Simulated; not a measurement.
# InH2+ (singlet): correlated methods under varied settings at scale of all distances = 1.000

Aim: run InH2+ (singlet) at one geometry under a spread of methods and options, and see what each costs and gives.

Method: the settings change from run to run; program: unnamed code, Gaussian basis.

19 further runs of the same task are left out: 12 that didn't finish, 7 set aside as unsound or not needed.

## (1) What is computed

The geometry derives from a PBE0/def2-TZVP stationary point (not a proven minimum). All distances are scaled together. No spin-orbit coupling is included. Elements past krypton take def2 core potentials.

3 atoms, charge 1, spin multiplicity 1.

Atoms are counted from 1 here; the program's logs count them from 0.

Bond lengths: In1–H2 1.665 Å, In1–H3 1.665 Å. Angles: H2–In1–H3 180.0°.

## (2) BCCD(T) on UHF/def2-SVP

Input file in.yaml:

```yaml
crystal:
  periodic: [false, false, false]
  atoms:
    - {symbol: In, position_ang: [0.000000, 0.000000, 0.000000]}
    - {symbol: H, position_ang: [0.000000, 0.000000, -1.665400]}
    - {symbol: H, position_ang: [0.000000, 0.000000, 1.665400]}
basis:
  gaussian: {orbitals: def2-SVP}
total_charge: 1
magnetization: {spin_polarized: true, initial_magnetization: 0}
hamiltonian: {pseudopotentials: {relativity: scalar}}
correlation: {method: bccd_t, electrons: valence}
```

Run with:

```
> dft run in.yaml --threads 1 --pin off --events-out ev --progress --plain --max-ram 2393MiB
```

The program printed:

```text
Functional definition: HF
  name "HF"
  cite "Fock, Z. Phys. 61, 126 (1930) doi:10.1007/BF01340294"
  parent pbe
  exchange = exact_x
  correlation = 0
441 factors; integrals over basis functions are off by at most 4.9e-4 eV
mean field evaluation 1: about -5172.3518 eV, gradient 4.8e0 eV
mean field evaluation 2: about -5172.3548 eV, gradient 4.8e0 eV
mean field evaluation 4: about -5172.6190 eV, gradient 1.5e-1 eV
mean field evaluation 8: about -5172.6190 eV, gradient 1.0e-6 eV
mean field -5172.61902675 eV, -190.0902431061 hartree, gradient 1.2e-6 eV, S^2 0.000000; 0 other end points of the search recorded, 0 dependent functions left out
4 core orbitals not correlated: weight in the atoms' cores, before any rotation towards them, 1.000 or more for the frozen orbitals, at most 0.000 for the correlated occupied ones
reference -5172.61902675 eV, -190.0902431061 hartree; 7, 7 occupied and 25, 25 virtual orbitals, 441 factors
second order -1.98883436 eV of doubles, -0.00000000 eV of singles
cycle   1  -2.30400400 eV  change   -3.2e-1 eV  update   5.2e-2
cycle   2  -2.44660838 eV  change   -1.4e-1 eV  update   2.0e-2
cycle   3  -2.46501111 eV  change   -1.8e-2 eV  update   7.2e-3
cycle   4  -2.46479821 eV  change    2.1e-4 eV  update   2.6e-3
cycle   5  -2.46471221 eV  change    8.6e-5 eV  update   6.0e-4
cycle   6  -2.46464252 eV  change    7.0e-5 eV  update   9.0e-5
cycle   7  -2.46467167 eV  change   -2.9e-5 eV  update   1.9e-5
cycle   8  -2.46468184 eV  change   -1.0e-5 eV  update   4.0e-6
perturbative correction -0.06188045 eV, -0.0022740646 hartree
Total energy: -5175.14558904 eV, -190.1830925577 hartree
Relativity: scalar
```

Run time: 4.2 s. Hardware: 1 thread of Intel Xeon at 2.50GHz, shared host.

From the report: ⟨S²⟩ of the determinant 0.000 (pure singlet: 0.00); correlation -2.5266 eV; largest double amplitude 0.10.

## (3) CCSD on RHF/def2-SVPD

Input file in.yaml:

```yaml
crystal:
  periodic: [false, false, false]
  atoms:
    - {symbol: In, position_ang: [0.000000, 0.000000, 0.000000]}
    - {symbol: H, position_ang: [0.000000, 0.000000, -1.665400]}
    - {symbol: H, position_ang: [0.000000, 0.000000, 1.665400]}
basis:
  gaussian: {orbitals: def2-SVPD, point_charges: [{charge: -1.00, position_ang: [3.360, -0.285, 0.838]}]}
total_charge: 1
magnetization: {spin_polarized: false}
correlation: {method: ccsd, electrons: valence}
output: {forces: true}
```

Launched as before.

The program printed, shortened:

```text
Functional definition: HF
  name "HF"
  cite "Fock, Z. Phys. 61, 126 (1930) doi:10.1007/BF01340294"
  parent pbe
[...]
584 factors; integrals over basis functions are off by at most 3.0e-4 eV
[...]
mean field -5177.03368215 eV, -190.2524786997 hartree, gradient 2.6e-6 eV, S^2 0.000000; 0 other end points of the search recorded, 0 dependent functions left out
4 core orbitals not correlated: weight in the atoms' cores, before any rotation towards them, 1.000 or more for the frozen orbitals, at most 0.000 for the correlated occupied ones
reference -5177.03368215 eV, -190.2524786997 hartree; 7, 7 occupied and 37, 37 virtual orbitals, 584 factors
second order -2.12259781 eV of doubles, -0.00000000 eV of singles
cycle   1  -2.44231875 eV  change   -3.2e-1 eV  update   5.3e-2
[...]
cycle   8  -2.61590853 eV  change   -1.0e-5 eV  update   6.2e-6
[...]
Total energy: -5179.64959069 eV, -190.3486115651 hartree
Atom 0 at     0.000000     0.000000     0.000000 Å, force     1.793236    -0.152105     0.458636 eV/Å
Atom 1 at     0.000000     0.000000    -1.665400 Å, force    -0.153439     0.013015    -0.169975 eV/Å
Atom 2 at     0.000000     0.000000     1.665400 Å, force    -0.249035     0.021123     0.105584 eV/Å
Dipole moment:     0.221534    -0.018791     0.061160 e Å
```

Wall time 4.9 s (1 thread of Intel Xeon at 2.50GHz, shared host).

From the report: correlation -2.6159 eV; T1 0.009; largest double amplitude 0.06.

## (4) HF/def2-mTZVP

Input file in.yaml:

```yaml
crystal:
  periodic: [false, false, false]
  atoms:
    - {symbol: In, position_ang: [0.000000, 0.000000, 0.000000]}
    - {symbol: H, position_ang: [0.000000, 0.000000, -1.665400]}
    - {symbol: H, position_ang: [0.000000, 0.000000, 1.665400]}
basis:
  gaussian: {orbitals: def2-mTZVP}
total_charge: 1
magnetization: {spin_polarized: false}
hamiltonian: {xc: hf}
accuracy: high
output: {forces: true, orbitals: {seedname: orbitals}}
```

Launched as before.

The program printed, shortened:

```text
Functional definition: HF
  name "HF"
  cite "Fock, Z. Phys. 61, 126 (1930) doi:10.1007/BF01340294"
  parent pbe
[...]
872 factors; integrals over basis functions are off by at most 3.3e-9 eV
[...]
mean field -5172.65554542 eV, -190.0915851425 hartree, gradient 8.4e-9 eV, S^2 0.000000; 0 other end points of the search recorded, 0 dependent functions left out
[...]
reference -5172.65554542 eV, -190.0915851425 hartree; 11, 11 occupied and 31, 31 virtual orbitals, 872 factors
Total energy: -5172.65554542 eV, -190.0915851425 hartree
Atom 0 at     0.000000     0.000000     0.000000 Å, force     0.000000     0.000000    -0.000000 eV/Å
Atom 1 at     0.000000     0.000000    -1.665400 Å, force    -0.000000     0.000000    -0.127273 eV/Å
Atom 2 at     0.000000     0.000000     1.665400 Å, force     0.000000    -0.000000     0.127273 eV/Å
Dipole moment:    -0.000000     0.000000     0.000000 e Å
```

Wall time 4.8 s (1 thread of Intel Xeon at 2.50GHz, shared host).

## (5) BCCD(T) on RHF/def2-SVP

Edit in.yaml of step 4 so:

```diff
@@ -7,7 +7,6 @@
 basis:
-  gaussian: {orbitals: def2-mTZVP}
+  gaussian: {orbitals: def2-SVP}
 total_charge: 1
 magnetization: {spin_polarized: false}
-hamiltonian: {xc: hf}
-accuracy: high
-output: {forces: true, orbitals: {seedname: orbitals}}
+correlation: {method: bccd_t, electrons: all}
+scf: {lower_state_search: full}
```

Launched as before.

The program printed, shortened:

```text
Functional definition: HF
  name "HF"
  cite "Fock, Z. Phys. 61, 126 (1930) doi:10.1007/BF01340294"
  parent pbe
[...]
441 factors; integrals over basis functions are off by at most 4.9e-4 eV
[...]
mean field -5172.61872444 eV, -190.0902319961 hartree, gradient 1.6e-6 eV, S^2 0.000000; 0 other end points of the search recorded, 0 dependent functions left out
reference -5172.61872444 eV, -190.0902319961 hartree; 11, 11 occupied and 25, 25 virtual orbitals, 441 factors
second order -2.41290151 eV of doubles, -0.00000000 eV of singles
cycle   1  -2.69970632 eV  change   -2.9e-1 eV  update   5.4e-2
[...]
cycle   8  -2.87186224 eV  change   -1.2e-5 eV  update   4.2e-6
perturbative correction -0.07678067 eV, -0.0028216377 hartree
Total energy: -5175.56736735 eV, -190.1985926244 hartree
```

It took 3 s on 1 thread of Intel Xeon at 2.50GHz, shared host.

From the report: correlation -2.9486 eV; largest double amplitude 0.10.

## (6) MP2 on UHF/def2-SVP

Edit in.yaml of step 5 so:

```diff
@@ -9,4 +9,5 @@
 total_charge: 1
-magnetization: {spin_polarized: false}
-correlation: {method: bccd_t, electrons: all}
-scf: {lower_state_search: full}
+magnetization: {spin_polarized: true, initial_magnetization: 0}
+hamiltonian: {pseudopotentials: {relativity: scalar}}
+correlation: {method: mp2, electrons: all}
+scf: {lower_state_search: off}
```

Same command.

The program printed:

```text
Functional definition: HF
  name "HF"
  cite "Fock, Z. Phys. 61, 126 (1930) doi:10.1007/BF01340294"
  parent pbe
  exchange = exact_x
  correlation = 0
these checks for a lower state are left out or cut short: stability, starts, cluster_reference, orbital_swaps, neighbouring_geometries, increment
441 factors; integrals over basis functions are off by at most 4.9e-4 eV
mean field evaluation 1: about -5172.3518 eV, gradient 4.8e0 eV
mean field evaluation 2: about -5172.3548 eV, gradient 4.8e0 eV
mean field evaluation 4: about -5172.6190 eV, gradient 1.5e-1 eV
mean field evaluation 8: about -5172.6190 eV, gradient 1.0e-6 eV
mean field -5172.61902675 eV, -190.0902431061 hartree, gradient 1.2e-6 eV, S^2 0.000000; 0 other end points of the search recorded, 0 dependent functions left out
reference -5172.61902675 eV, -190.0902431061 hartree; 11, 11 occupied and 25, 25 virtual orbitals, 441 factors
second order -2.41296808 eV of doubles, -0.00000000 eV of singles
Total energy: -5175.03199484 eV, -190.1789180476 hartree
Relativity: scalar
Checks for a lower state left out: stability, starts, cluster_reference, orbital_swaps, neighbouring_geometries, increment
```

It took 1.1 s on 1 thread of Intel Xeon at 2.50GHz, shared host.

From the report: ⟨S²⟩ of the determinant 0.000 (pure singlet: 0.00).

## (7) CCSDT on RHF/def2-TZVPP

Input file in.yaml:

```yaml
crystal:
  periodic: [false, false, false]
  atoms:
    - {symbol: In, position_ang: [0.000000, 0.000000, 0.000000]}
    - {symbol: H, position_ang: [0.000000, 0.000000, -1.665400]}
    - {symbol: H, position_ang: [0.000000, 0.000000, 1.665400]}
basis:
  gaussian: {orbitals: def2-TZVPP}
total_charge: 1
magnetization: {spin_polarized: false}
correlation: {method: ccsdt, electrons: outside_noble_gas, diis_vectors: 4}
```

Launched as before.

The program printed, shortened:

```text
Functional definition: HF
  name "HF"
  cite "Fock, Z. Phys. 61, 126 (1930) doi:10.1007/BF01340294"
  parent pbe
[...]
1166 factors; integrals over basis functions are off by at most 1.5e-7 eV
[...]
mean field -5172.83508240 eV, -190.0981830048 hartree, gradient 1.1e-6 eV, S^2 0.000000; 0 other end points of the search recorded, 0 dependent functions left out
9 core orbitals not correlated: weight in the atoms' cores, before any rotation towards them, 0.991 or more for the frozen orbitals, at most 0.006 for the correlated occupied ones
reference -5172.83508240 eV, -190.0981830048 hartree; 2, 2 occupied and 67, 67 virtual orbitals, 1166 factors
second order -1.50357868 eV of doubles, -0.00000000 eV of singles
cycle   1  -1.77640904 eV  change   -2.7e-1 eV  update   4.7e-2
[...]
cycle  12  -1.94598619 eV  change   -4.5e-8 eV  update   1.8e-7
Total energy: -5174.78106860 eV, -190.1696966784 hartree
```

Wall time 15 s (1 thread of Intel Xeon at 2.50GHz, shared host); peak memory 0.27 GiB.

From the report: correlation -1.9460 eV; T1 0.010; largest double amplitude 0.10.

## (8) HF/def2-TZVPP

Edit in.yaml of step 7 so:

```diff
@@ -7,5 +7,8 @@
 basis:
-  gaussian: {orbitals: def2-TZVPP}
+  gaussian: {orbitals: def2-TZVPP, point_charges: [{charge: 1.00, position_ang: [4.744, 0.557, 0.622]}]}
 total_charge: 1
 magnetization: {spin_polarized: false}
-correlation: {method: ccsdt, electrons: outside_noble_gas, diis_vectors: 4}
+hamiltonian: {xc: hf}
+accuracy: high
+scf: {lower_state_search: light}
+output: {orbitals: {seedname: orbitals}}
```

Launched as before.

The program printed:

```text
Functional definition: HF
  name "HF"
  cite "Fock, Z. Phys. 61, 126 (1930) doi:10.1007/BF01340294"
  parent pbe
  exchange = exact_x
  correlation = 0
1354 factors; integrals over basis functions are off by at most 2.9e-9 eV
mean field evaluation 1: about -5169.5381 eV, gradient 8.6e0 eV
mean field evaluation 2: about -5169.5385 eV, gradient 8.6e0 eV
mean field evaluation 4: about -5169.8361 eV, gradient 5.7e-1 eV
mean field evaluation 8: about -5169.8374 eV, gradient 1.6e-4 eV
mean field -5169.83735093 eV, -189.9880184049 hartree, gradient 7.0e-9 eV, S^2 0.000000; 0 other end points of the search recorded, 0 dependent functions left out
reference -5169.83735093 eV, -189.9880184049 hartree; 11, 11 occupied and 67, 67 virtual orbitals, 1354 factors
Total energy: -5169.83735093 eV, -189.9880184049 hartree
```

It took 5.5 s on 1 thread of Intel Xeon at 2.50GHz, shared host.

## (9) CCSDT(Q) on UHF/def2-mTZVP

Input file in.yaml:

```yaml
crystal:
  periodic: [false, false, false]
  atoms:
    - {symbol: In, position_ang: [0.000000, 0.000000, 0.000000]}
    - {symbol: H, position_ang: [0.000000, 0.000000, -1.665400]}
    - {symbol: H, position_ang: [0.000000, 0.000000, 1.665400]}
basis:
  gaussian: {orbitals: def2-mTZVP}
total_charge: 1
magnetization: {spin_polarized: true, initial_magnetization: 0}
correlation: {method: ccsdt_q, electrons: outside_noble_gas, diis_vectors: 12}
accuracy: high
```

The command is unchanged.

The program printed, shortened:

```text
Functional definition: HF
  name "HF"
  cite "Fock, Z. Phys. 61, 126 (1930) doi:10.1007/BF01340294"
  parent pbe
[...]
872 factors; integrals over basis functions are off by at most 3.3e-9 eV
[...]
mean field -5172.65554542 eV, -190.0915851425 hartree, gradient 2.8e-8 eV, S^2 0.000000; 0 other end points of the search recorded, 0 dependent functions left out
9 core orbitals not correlated: weight in the atoms' cores, before any rotation towards them, 0.991 or more for the frozen orbitals, at most 0.005 for the correlated occupied ones
reference -5172.65554542 eV, -190.0915851425 hartree; 2, 2 occupied and 31, 31 virtual orbitals, 872 factors
second order -1.01275179 eV of doubles, -0.00000000 eV of singles
cycle   1  -1.26421787 eV  change   -2.5e-1 eV  update   4.8e-2
[...]
cycle  17  -1.43809781 eV  change  -4.2e-10 eV  update  2.4e-10
perturbative correction -0.00049368 eV, -0.0000181422 hartree
Total energy: -5174.09413691 eV, -190.1444524045 hartree
```

Run time: 14 s. Hardware: 1 thread of Intel Xeon at 2.50GHz, shared host.

From the report: ⟨S²⟩ of the determinant 0.000 (pure singlet: 0.00); correlation -1.4386 eV; T1 0.015; largest double amplitude 0.11.

## (10) MRCISD+Q(relaxed)(4,5)/def2-mTZVP

Edit in.yaml of step 9 so:

```diff
@@ -9,4 +9,2 @@
 total_charge: 1
-magnetization: {spin_polarized: true, initial_magnetization: 0}
-correlation: {method: ccsdt_q, electrons: outside_noble_gas, diis_vectors: 12}
-accuracy: high
+correlation: {method: fic_mrcisd_q_relaxed, electrons: outside_noble_gas, active_space: {window: {electrons: 4, orbitals: 5}, states: [{multiplicity: 1, weights: [0.5, 1]}]}}
```

The command is unchanged.

The program printed, shortened:

```text
Functional definition: HF
  name "HF"
  cite "Fock, Z. Phys. 61, 126 (1930) doi:10.1007/BF01340294"
  parent pbe
[...]
864 factors; integrals over basis functions are off by at most 6.8e-8 eV
[...]
mean field -5172.65554543 eV, -190.0915851426 hartree, gradient 8.7e-7 eV, S^2 0.000000; 0 other end points of the search recorded, 0 dependent functions left out
reference -5172.65554543 eV, -190.0915851426 hartree; 11, 11 occupied and 31, 31 virtual orbitals, 864 factors
state -5173.55830902 eV, -190.1247610928 hartree
state -5167.56629974 eV, -189.9045588134 hartree
contracted CI cycle   1: correlation -0.00000000 eV, -0.0000000000 hartree, residual 5.05e0 eV
contracted CI cycle   2: correlation -0.49603266 eV, -0.0182288642 hartree, residual 1.28e0 eV
contracted CI cycle   3: correlation -0.52596806 eV, -0.0193289697 hartree, residual 4.40e-1 eV
[...]
contracted CI cycle   1: correlation 0.00000000 eV, 0.0000000000 hartree, residual 4.03e0 eV
contracted CI cycle   2: correlation -0.38636982 eV, -0.0141988291 hartree, residual 9.26e-1 eV
contracted CI cycle   3: correlation -0.40404393 eV, -0.0148483406 hartree, residual 3.46e-1 eV
contracted CI cycle   4: correlation -0.40705688 eV, -0.0149590646 hartree, residual 1.46e-1 eV
contracted CI cycle   5: correlation -0.40750859 eV, -0.0149756645 hartree, residual 5.80e-2 eV
contracted CI cycle   6: correlation -0.40757137 eV, -0.0149779715 hartree, residual 1.97e-2 eV
contracted CI cycle   7: correlation -0.40757782 eV, -0.0149782086 hartree, residual 6.08e-3 eV
contracted CI cycle   8: correlation -0.40757846 eV, -0.0149782323 hartree, residual 1.58e-3 eV
contracted CI cycle   9: correlation -0.40757851 eV, -0.0149782340 hartree, residual 4.92e-4 eV
state -5167.56629974 eV, -189.9045588134 hartree; corrected -5167.97960220 eV, -189.9197473985 hartree
Total energy: -5170.01881164 eV, -189.9946869633 hartree
```

Wall time 9.5 s (1 thread of Intel Xeon at 2.50GHz, shared host).

From the report: 28 determinants; active occupations (of the averaged states) 1.92, 1.31, 0.67, 0.09, 0.01.

## (11) The runs in one table

Where basis and cores are those of an earlier FCI/def2-TZVPP run (-5174.7817 eV), and the state is the same kind, the miss against it is given.

```tsv
level	correlated	functions	energy (eV)	from FCI (meV)	time
BCCD(T) on UHF/def2-SVP (relativity set)	valence	36	-5175.1456		4.2 s
CCSD on RHF/def2-SVPD (beside a point charge)	valence	48	-5179.6496		4.9 s
HF/def2-mTZVP		42	-5172.6555		4.8 s
BCCD(T) on RHF/def2-SVP	all	36	-5175.5674		3 s
MP2 on UHF/def2-SVP (relativity set)	all	36	-5175.0320		1.1 s
CCSDT on RHF/def2-TZVPP	outside noble gas	78	-5174.7811	0.6	15 s
HF/def2-TZVPP (beside a point charge)		78	-5169.8374		5.5 s
CCSDT(Q) on UHF/def2-mTZVP	outside noble gas	42	-5174.0941		14 s
MRCISD+Q(relaxed)(4,5)/def2-mTZVP (mean of several states)	outside noble gas	42	-5170.0188		9.5 s
```

## (12) Summary of results

| quantity | value |
| --- | --- |
| runs | 9 |
| quickest | MP2 on UHF/def2-SVP (relativity set), 1.1 s |
| slowest | CCSDT on RHF/def2-TZVPP, 15 s |

**Reading.** Total energies in different bases, with other cores or another treatment of relativity can't be set against each other. CCSDT on RHF/def2-TZVPP took 14 times as long as MP2 on UHF/def2-SVP (relativity set); the jobs differ in more than the method.
